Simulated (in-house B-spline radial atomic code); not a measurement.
**Ta: ionisation energy by several methods**

Aim: the ionisation energy of Ta by several methods, each as the difference of two self-consistent energies (Ta and the next ion, [Xe] 4f14 5d3 6s1).

Method: scalar-relativistic (X2C), several functionals, spin-polarised, exact exchange averaged over the configuration; spherical all-electron atom at the radial basis limit. Code: in-house B-spline radial atomic code version 1.

**Measured values to compare with.**

NIST Atomic Spectra Database reports: ionisation energy of Ta 7.54957 eV.

The results are compared with them further down.

### 1 The atom as given

```
element       : tantalum (Z = 73)
charge        : 0
electrons     : 73
configuration : [Xe] 4f14 5d3 6s2
nucleus       : Fermi, rms radius 5.351 fm
```

Outer shells as boxes (Hund's rule):

[Xe] 4f14 5d3 6s2
```
[Xe] core
4f [↑↓][↑↓][↑↓][↑↓][↑↓][↑↓][↑↓]
5d [↑ ][↑ ][↑ ][  ][  ]
6s [↑↓]
```

Where spins are not typed, each open shell is filled with up spins first.

### 2 ωB97X

Settings, as recorded:

```ini
Z = 73
electrons = 73.0
configuration = [Xe] 4f14 5d3 6s2
hamiltonian = x2c
method = wb97x
spin_polarised = True
nucleus = fermi
rms_radius = 5.3507
mass_number = 181
atomic_mass = 180.947998528
speed_of_light = 137.035999084
exact_exchange = averaged over the configuration
```

Started as:

```bash
> python run_scf.py task.json out
```

task.json lists these runs, among others, and the program works through them in turn.

Results of the run (chosen fields of its result record, rounded):

```text
status: converged
scf [iteration, energy, orbital gradient]:
  - [1, -15604.7754902, 0.508]
  - [2, -15603.2797868, 0.284]
  - [3, -15605.633741, 0.166]
  - [4, -15606.1288204, 0.0492]
  - [5, -15606.0321751, 0.0851]
  - [6, -15606.1869777, 0.00209]
  - [7, -15606.187103, 0.00035]
  - [8, -15606.1871098, 0.000148]
  - [9, -15606.1871108, 3.46e-05]
  - [10, -15606.1871109, 5.38e-06]
  - [11, -15606.1871109, 8.36e-07]
  - [12, -15606.1871109, 1.23e-07]
energy [hartree]: {"total": -15606.1871109, "kinetic": 17527.4684516, "nuclear": -38943.7613415, "coulomb": 6131.49537831, "exact_exchange": -59.667775868, "xc": -261.721823394}
orbitals [hartree, bohr; first row names the columns]:
  - ["name", "occ", "eps", "<r>", "<r^2>", "<1/r>", "r_max"]
  - ["1s up", 1.0, -2471.3214, 0.017868, 0.00044693, 93.511, 0.010739]
  - ["1s down", 1.0, -2471.3216, 0.017868, 0.00044693, 93.511, 0.010739]
  - ["2s up", 1.0, -425.50108, 0.07816, 0.0072876, 21.812, 0.066683]
  - ["2s down", 1.0, -425.49663, 0.07816, 0.0072875, 21.812, 0.066682]
  - ["2p up", 3.0, -374.06429, 0.07002, 0.0060063, 18.387, 0.054192]
  - ["2p down", 3.0, -374.06058, 0.07002, 0.0060062, 18.387, 0.054191]
  - ["3s up", 1.0, -97.941818, 0.20425, 0.047835, 7.851, 0.18878]
  - ["3s down", 1.0, -97.941166, 0.20425, 0.047835, 7.851, 0.18878]
  - ["3p up", 3.0, -82.517886, 0.20409, 0.0484, 6.9366, 0.18628]
  - ["3p down", 3.0, -82.517052, 0.20409, 0.048399, 6.9366, 0.18628]
  - ["3d up", 5.0, -63.950865, 0.18558, 0.040386, 6.4693, 0.15188]
  - ["3d down", 5.0, -63.94809, 0.18559, 0.040387, 6.4691, 0.15189]
  - ["4s up", 1.0, -20.248044, 0.4589, 0.23798, 3.2491, 0.42946]
  - ["4s down", 1.0, -20.245089, 0.45895, 0.23802, 3.2487, 0.42948]
  - ["4p up", 3.0, -15.147488, 0.48693, 0.26996, 2.8788, 0.44942]
  - ["4p down", 3.0, -15.145065, 0.48697, 0.26999, 2.8783, 0.44946]
  - ["4d up", 5.0, -8.464309, 0.52354, 0.31803, 2.5344, 0.46224]
  - ["4d down", 5.0, -8.461047, 0.52349, 0.3179, 2.5342, 0.46232]
  - ["5s up", 1.0, -2.9041132, 1.1093, 1.3847, 1.2203, 0.99452]
  - ["5s down", 1.0, -2.8562171, 1.1029, 1.3691, 1.2297, 0.99017]
  - ["5p up", 3.0, -1.6524179, 1.3042, 1.9363, 1.0076, 1.1294]
  - ["5p down", 3.0, -1.5791712, 1.2946, 1.9079, 1.0174, 1.1211]
  - ["4f up", 7.0, -1.1211704, 0.63963, 0.52138, 2.0014, 0.4421]
  - ["4f down", 7.0, -1.1128073, 0.63443, 0.51023, 2.0102, 0.4419]
  - ["5d up", 3.0, -0.27450857, 2.1701, 5.7425, 0.60996, 1.5774]
  - ["6s up", 1.0, -0.29500709, 3.2959, 12.404, 0.38693, 2.7507]
  - ["6s down", 1.0, -0.2740554, 3.4244, 13.401, 0.36951, 2.8122]
sum_r [bohr^k]: {"-1": 551.2874, "1": 45.33346, "2": 70.65683}
radius_at_0.001 [bohr]: 4.898
radius_enclosing_fraction [bohr]: {"0.5": 0.4019, "0.9": 1.402, "0.99": 3.958}
slater [hartree]:
  F0(5d up,5d up): 0.42181
  F2(5d up,5d up): 0.20982
  F4(5d up,5d up): 0.13541
  F0(5d up,6s up): 0.31722
  G2(5d up,6s up): 0.09673
  F0(5d up,6s down): 0.30839
  F0(6s up,6s up): 0.2739
  F0(6s up,6s down): 0.26865
  F0(6s down,6s down): 0.26372
ionisation_energy [hartree]: 0.292113096
```

Wall time 5.6 s (1 thread, shared host).

The run also solves the next ion with the same method; the record keeps the difference, ionisation_energy. radius_at_0.001 is where the density falls to 0.001 electrons per bohr³.

Radial density 4πr²n(r) and radial functions P(r) = rR(r):

```csv
r (bohr),4πr²n,5d up,6s down
0.00212,30.22,0.0000,0.0370
0.00334,49.90,0.0001,0.0468
0.00526,74.87,0.0004,0.0553
0.00830,96.94,0.0013,0.0577
0.0131,101.7,0.0042,0.0453
0.0206,89.39,0.0128,0.0092
0.0325,97.27,0.0360,-0.0476
0.0511,131.5,0.0869,-0.0832
0.0806,114.5,0.1652,-0.0261
0.127,110.4,0.1994,0.0991
0.200,105.5,0.0470,0.0637
0.315,61.57,-0.2445,-0.1487
0.497,67.77,-0.2410,-0.0484
0.783,26.20,0.2187,0.2614
1.23,12.26,0.6535,0.0841
1.94,3.765,0.6818,-0.4247
3.06,1.329,0.4217,-0.5966
4.83,0.3214,0.1606,-0.3609
7.61,0.01502,0.0292,-0.0848
12.0,6.066e-05,0.0017,-0.0058
```

On the record's full grid the radial density has clear maxima near r = 0.010, 0.051, 0.16, 0.40 bohr.

### 3 B3LYP

Changes to the settings of step 2:

```diff
@@ -4,3 +4,3 @@
 hamiltonian = x2c
-method = wb97x
+method = b3lyp
 spin_polarised = True
```

Main fields:

```text
status: converged
scf [iteration, energy, orbital gradient]:
  - [1, -15604.2500954, 0.482]
  - [2, -15527.6868718, 1.04]
  - [3, -15582.4841917, 0.961]
  - [4, -15604.5878021, 0.238]
  - [5, -15604.1241154, 0.302]
  - [6, -15605.6044733, 0.0338]
  - [7, -15605.6572665, 0.00885]
  - [8, -15605.6618441, 0.000612]
  - [9, -15605.6618579, 0.000173]
  - [10, -15605.6618591, 2.23e-05]
  - [11, -15605.6618591, 3.25e-06]
  - [12, -15605.6618591, 2.24e-07]
energy [hartree]: {"total": -15605.6618591, "kinetic": 17525.4020606, "nuclear": -38940.9709415, "coulomb": 6130.8976452, "exact_exchange": -63.0294558017, "xc": -257.961167668}
orbitals [hartree, bohr; first row names the columns]:
  - ["name", "occ", "eps", "<r>"]
  - ["1s up", 1.0, -2472.0736, 0.017869]
  - ["1s down", 1.0, -2472.0738, 0.017869]
  - ["2s up", 1.0, -425.72336, 0.078163]
  - ["2s down", 1.0, -425.71884, 0.078163]
  - ["2p up", 3.0, -374.29007, 0.070017]
  - ["2p down", 3.0, -374.28619, 0.070017]
  - ["3s up", 1.0, -97.977942, 0.20425]
  - ["3s down", 1.0, -97.977122, 0.20425]
  - ["3p up", 3.0, -82.542424, 0.20408]
  - ["3p down", 3.0, -82.541452, 0.20408]
  - ["3d up", 5.0, -63.939236, 0.18559]
  - ["3d down", 5.0, -63.936368, 0.18559]
  - ["4s up", 1.0, -20.196126, 0.45893]
  - ["4s down", 1.0, -20.192214, 0.45895]
  - ["4p up", 3.0, -15.086527, 0.48694]
  - ["4p down", 3.0, -15.08277, 0.48694]
  - ["4d up", 5.0, -8.3845045, 0.52359]
  - ["4d down", 5.0, -8.379308, 0.52351]
  - ["5s up", 1.0, -2.7986374, 1.1077]
  - ["5s down", 1.0, -2.7532705, 1.1017]
  - ["5p up", 3.0, -1.545868, 1.3007]
  - ["5p down", 3.0, -1.4816937, 1.2915]
  - ["4f up", 7.0, -1.0205844, 0.6394]
  - ["4f down", 7.0, -1.0113602, 0.63489]
  - ["5d up", 3.0, -0.18635815, 2.196]
  - ["6s up", 1.0, -0.23024757, 3.2712]
  - ["6s down", 1.0, -0.19592954, 3.4453]
sum_r [bohr^k]: {"-1": 551.2383, "1": 45.38664, "2": 71.06595}
ionisation_energy [hartree]: 0.278850492
```

It took 1.2 s on 1 thread, shared host.

### 4 TPSSh

Changes to the settings of step 3:

```diff
@@ -4,3 +4,3 @@
 hamiltonian = x2c
-method = b3lyp
+method = tpssh
 spin_polarised = True
```

Main fields:

```text
status: converged
scf [iteration, energy, orbital gradient]:
  - [1, -15604.8213092, 0.124]
  - [2, -15604.8271757, 0.00206]
  - [3, -15604.8272293, 0.00106]
  - [4, -15604.8272386, 0.000322]
  - [5, -15604.8272353, 0.000475]
  - [6, -15604.827241, 8.32e-05]
  - [7, -15604.8272412, 1.19e-05]
  - [8, -15604.8272412, 1.85e-06]
  - [9, -15604.8272412, 5.72e-07]
energy [hartree]: {"total": -15604.8272412, "kinetic": 17524.5388212, "nuclear": -38938.5148135, "coulomb": 6129.30419338, "exact_exchange": -31.5117416653, "xc": -288.643700618}
orbitals [hartree, bohr; first row names the columns]:
  - ["name", "occ", "eps", "<r>"]
  - ["1s up", 1.0, -2471.2332, 0.017865]
  - ["1s down", 1.0, -2471.2335, 0.017865]
  - ["2s up", 1.0, -425.03479, 0.078145]
  - ["2s down", 1.0, -425.03091, 0.078145]
  - ["2p up", 3.0, -373.58967, 0.070011]
  - ["2p down", 3.0, -373.58647, 0.07001]
  - ["3s up", 1.0, -97.675295, 0.20416]
  - ["3s down", 1.0, -97.67505, 0.20416]
  - ["3p up", 3.0, -82.242705, 0.20403]
  - ["3p down", 3.0, -82.242162, 0.20403]
  - ["3d up", 5.0, -63.659012, 0.18561]
  - ["3d down", 5.0, -63.656518, 0.18561]
  - ["4s up", 1.0, -20.063817, 0.45894]
  - ["4s down", 1.0, -20.060718, 0.45898]
  - ["4p up", 3.0, -14.965811, 0.48692]
  - ["4p down", 3.0, -14.963168, 0.48695]
  - ["4d up", 5.0, -8.2800311, 0.52358]
  - ["4d down", 5.0, -8.2764034, 0.5235]
  - ["5s up", 1.0, -2.7547358, 1.1085]
  - ["5s down", 1.0, -2.7110037, 1.1012]
  - ["5p up", 3.0, -1.5197486, 1.3003]
  - ["5p down", 3.0, -1.4562319, 1.2882]
  - ["4f up", 7.0, -0.95816692, 0.64106]
  - ["4f down", 7.0, -0.94861017, 0.63613]
  - ["5d up", 3.0, -0.17293019, 2.2031]
  - ["6s up", 1.0, -0.22625057, 3.245]
  - ["6s down", 1.0, -0.17726349, 3.4561]
sum_r [bohr^k]: {"-1": 551.2041, "1": 45.40121, "2": 71.0347}
ionisation_energy [hartree]: 0.262512677
```

Run time: 1.5 s. Hardware: 1 thread, shared host.

Meta-GGA runs start from a PBE run whose iterations are not counted.

### 5 B97-1

Changes to the settings of step 4:

```diff
@@ -4,3 +4,3 @@
 hamiltonian = x2c
-method = tpssh
+method = b97_1
 spin_polarised = True
```

Main fields:

```text
status: converged
scf [iteration, energy, orbital gradient]:
  - [1, -15603.8210918, 0.493]
  - [2, -15549.4391101, 0.852]
  - [3, -15587.4471412, 0.834]
  - [4, -15604.2713053, 0.238]
  - [5, -15603.5919435, 0.314]
  - [6, -15605.1779429, 0.0285]
  - [7, -15605.2295428, 0.00792]
  - [8, -15605.2325483, 0.000648]
  - [9, -15605.2325664, 9.78e-05]
  - [10, -15605.2325667, 2.12e-05]
  - [11, -15605.2325667, 8.89e-07]
  - [12, -15605.2325667, 1.31e-07]
energy [hartree]: {"total": -15605.2325667, "kinetic": 17524.9166352, "nuclear": -38941.0060647, "coulomb": 6131.41892204, "exact_exchange": -66.1811479272, "xc": -254.380911254}
orbitals [hartree, bohr; first row names the columns]:
  - ["name", "occ", "eps", "<r>"]
  - ["1s up", 1.0, -2472.0954, 0.017869]
  - ["1s down", 1.0, -2472.0956, 0.017869]
  - ["2s up", 1.0, -425.80972, 0.078164]
  - ["2s down", 1.0, -425.80522, 0.078164]
  - ["2p up", 3.0, -374.32138, 0.070026]
  - ["2p down", 3.0, -374.31754, 0.070026]
  - ["3s up", 1.0, -98.024412, 0.20427]
  - ["3s down", 1.0, -98.023388, 0.20427]
  - ["3p up", 3.0, -82.574059, 0.20412]
  - ["3p down", 3.0, -82.572906, 0.20412]
  - ["3d up", 5.0, -63.972175, 0.18561]
  - ["3d down", 5.0, -63.96914, 0.18561]
  - ["4s up", 1.0, -20.204454, 0.45895]
  - ["4s down", 1.0, -20.201127, 0.45898]
  - ["4p up", 3.0, -15.090233, 0.48703]
  - ["4p down", 3.0, -15.087195, 0.48705]
  - ["4d up", 5.0, -8.3895362, 0.52365]
  - ["4d down", 5.0, -8.385177, 0.5236]
  - ["5s up", 1.0, -2.8038725, 1.1082]
  - ["5s down", 1.0, -2.7573599, 1.101]
  - ["5p up", 3.0, -1.5494171, 1.301]
  - ["5p down", 3.0, -1.4809426, 1.2899]
  - ["4f up", 7.0, -1.0250085, 0.63929]
  - ["4f down", 7.0, -1.0165651, 0.6344]
  - ["5d up", 3.0, -0.18718972, 2.1859]
  - ["6s up", 1.0, -0.2283019, 3.2626]
  - ["6s down", 1.0, -0.19310034, 3.4576]
sum_r [bohr^k]: {"-1": 551.2417, "1": 45.35333, "2": 70.85134}
ionisation_energy [hartree]: 0.287701109
```

Run time: 1.3 s. Hardware: 1 thread, shared host.

### 6 PBE0

Changes to the settings of step 5:

```diff
@@ -4,3 +4,3 @@
 hamiltonian = x2c
-method = b97_1
+method = pbe0
 spin_polarised = True
```

Main fields:

```text
status: converged
scf [iteration, energy, orbital gradient]:
  - [1, -15603.7296554, 0.49]
  - [2, -15601.0199218, 0.315]
  - [3, -15604.0682345, 0.214]
  - [4, -15604.979728, 0.0751]
  - [5, -15604.7111331, 0.134]
  - [6, -15605.1189405, 0.00277]
  - [7, -15605.1191144, 0.000374]
  - [8, -15605.1191177, 0.000137]
  - [9, -15605.1191185, 2.76e-05]
  - [10, -15605.1191185, 2.96e-06]
  - [11, -15605.1191185, 2.73e-07]
energy [hartree]: {"total": -15605.1191186, "kinetic": 17525.0410388, "nuclear": -38941.1246503, "coulomb": 6131.41709486, "exact_exchange": -78.7945096661, "xc": -241.658092284}
orbitals [hartree, bohr; first row names the columns]:
  - ["name", "occ", "eps", "<r>"]
  - ["1s up", 1.0, -2473.1924, 0.017868]
  - ["1s down", 1.0, -2473.1927, 0.017868]
  - ["2s up", 1.0, -426.16404, 0.078157]
  - ["2s down", 1.0, -426.15934, 0.078157]
  - ["2p up", 3.0, -374.63119, 0.070021]
  - ["2p down", 3.0, -374.62714, 0.070021]
  - ["3s up", 1.0, -98.200856, 0.2042]
  - ["3s down", 1.0, -98.200259, 0.2042]
  - ["3p up", 3.0, -82.721224, 0.20405]
  - ["3p down", 3.0, -82.720488, 0.20405]
  - ["3d up", 5.0, -64.073712, 0.18559]
  - ["3d down", 5.0, -64.070839, 0.18559]
  - ["4s up", 1.0, -20.311695, 0.45893]
  - ["4s down", 1.0, -20.30795, 0.45895]
  - ["4p up", 3.0, -15.183582, 0.48689]
  - ["4p down", 3.0, -15.180039, 0.4869]
  - ["4d up", 5.0, -8.4532504, 0.52358]
  - ["4d down", 5.0, -8.4480755, 0.5235]
  - ["5s up", 1.0, -2.8301158, 1.1094]
  - ["5s down", 1.0, -2.7795308, 1.102]
  - ["5p up", 3.0, -1.5698898, 1.302]
  - ["5p down", 3.0, -1.4958878, 1.2898]
  - ["4f up", 7.0, -1.053134, 0.63889]
  - ["4f down", 7.0, -1.0438753, 0.63372]
  - ["5d up", 3.0, -0.19939146, 2.1858]
  - ["6s up", 1.0, -0.23806676, 3.2653]
  - ["6s down", 1.0, -0.1928768, 3.4691]
sum_r [bohr^k]: {"-1": 551.2419, "1": 45.36241, "2": 70.92918}
ionisation_energy [hartree]: 0.262686669
```

Run time: 1.3 s. Hardware: 1 thread, shared host.

### 7 CAM-B3LYP

Changes to the settings of step 6:

```diff
@@ -4,3 +4,3 @@
 hamiltonian = x2c
-method = pbe0
+method = camb3lyp
 spin_polarised = True
```

Main fields:

```text
status: converged
scf [iteration, energy, orbital gradient]:
  - [1, -15604.8580911, 0.495]
  - [2, -15602.8388924, 0.299]
  - [3, -15605.513864, 0.191]
  - [4, -15606.1822423, 0.0617]
  - [5, -15606.0199271, 0.108]
  - [6, -15606.2722766, 0.00233]
  - [7, -15606.2724064, 0.000301]
  - [8, -15606.2724091, 4.76e-05]
  - [9, -15606.2724092, 1.07e-05]
  - [10, -15606.2724092, 3.45e-06]
  - [11, -15606.2724092, 3.43e-07]
energy [hartree]: {"total": -15606.2724092, "kinetic": 17527.0356489, "nuclear": -38942.9296769, "coulomb": 6131.143865, "exact_exchange": -65.8461515202, "xc": -255.676094666}
orbitals [hartree, bohr; first row names the columns]:
  - ["name", "occ", "eps", "<r>"]
  - ["1s up", 1.0, -2472.1321, 0.017868]
  - ["1s down", 1.0, -2472.1323, 0.017868]
  - ["2s up", 1.0, -425.74337, 0.078159]
  - ["2s down", 1.0, -425.73882, 0.078159]
  - ["2p up", 3.0, -374.3048, 0.070015]
  - ["2p down", 3.0, -374.30093, 0.070015]
  - ["3s up", 1.0, -98.020853, 0.20425]
  - ["3s down", 1.0, -98.020123, 0.20424]
  - ["3p up", 3.0, -82.586926, 0.20408]
  - ["3p down", 3.0, -82.586046, 0.20408]
  - ["3d up", 5.0, -63.989626, 0.18558]
  - ["3d down", 5.0, -63.986816, 0.18559]
  - ["4s up", 1.0, -20.255545, 0.45891]
  - ["4s down", 1.0, -20.25172, 0.45893]
  - ["4p up", 3.0, -15.147703, 0.48694]
  - ["4p down", 3.0, -15.144028, 0.48694]
  - ["4d up", 5.0, -8.4496702, 0.52365]
  - ["4d down", 5.0, -8.4445396, 0.52356]
  - ["5s up", 1.0, -2.8733436, 1.1086]
  - ["5s down", 1.0, -2.8275586, 1.1026]
  - ["5p up", 3.0, -1.6162571, 1.3034]
  - ["5p down", 3.0, -1.5475382, 1.2923]
  - ["4f up", 7.0, -1.0889558, 0.63962]
  - ["4f down", 7.0, -1.0794157, 0.63476]
  - ["5d up", 3.0, -0.24131614, 2.1779]
  - ["6s up", 1.0, -0.2701612, 3.2774]
  - ["6s down", 1.0, -0.23549605, 3.4524]
sum_r [bohr^k]: {"-1": 551.2691, "1": 45.35873, "2": 70.89956}
ionisation_energy [hartree]: 0.276065806
```

Wall time 5.7 s (1 thread, shared host).

### 8 The ladder

| method | rung | total energy (hartree) | ΔSCF (eV) | −ε highest (eV) | ΔSCF less tabulated (eV) |
| --- | --- | --- | --- | --- | --- |
| B3LYP | global hybrid | -15605.6619 | 7.588 | 5.071 (5d up) | +0.038 |
| TPSSh | global hybrid | -15604.8272 | 7.143 | 4.706 (5d up) | -0.406 |
| B97-1 | global hybrid | -15605.2326 | 7.829 | 5.094 (5d up) | +0.279 |
| PBE0 | global hybrid | -15605.1191 | 7.148 | 5.248 (6s down) | -0.402 |
| ωB97X | range-separated hybrid | -15606.1871 | 7.949 | 7.457 (6s down) | +0.399 |
| CAM-B3LYP | range-separated hybrid | -15606.2724 | 7.512 | 6.408 (6s down) | -0.037 |

**Reading.** Tables give 7.54957 ± 2.5e-05 eV (measured; NIST Atomic Spectra Database) for the ionisation energy. CAM-B3LYP misses by -0.037 eV, the least, and TPSSh by -0.406 eV (5.4 %), the most. Relativistic terms that these runs lack can be as large as the gaps between close methods, so the nearest may be so by luck. Spin-orbit coupling is left out. Open shells are averaged (over orientations, and over spins where the run is restricted), while tables refer to the lowest levels. ΔSCF removes a 6s electron, which is not the highest level in every run, so the two columns can refer to different electrons.

What each method cost (CPU seconds, one thread, shared host; runs marked * also made radial tables):

| method | CPU time | miss (eV) |
| --- | --- | --- |
| B3LYP* | 1.2 s | +0.038 |
| B97-1* | 1.3 s | +0.279 |
| PBE0 | 1.3 s | -0.402 |
| TPSSh* | 1.5 s | -0.406 |
| ωB97X* | 5.6 s | +0.399 |
| CAM-B3LYP | 5.7 s | -0.037 |
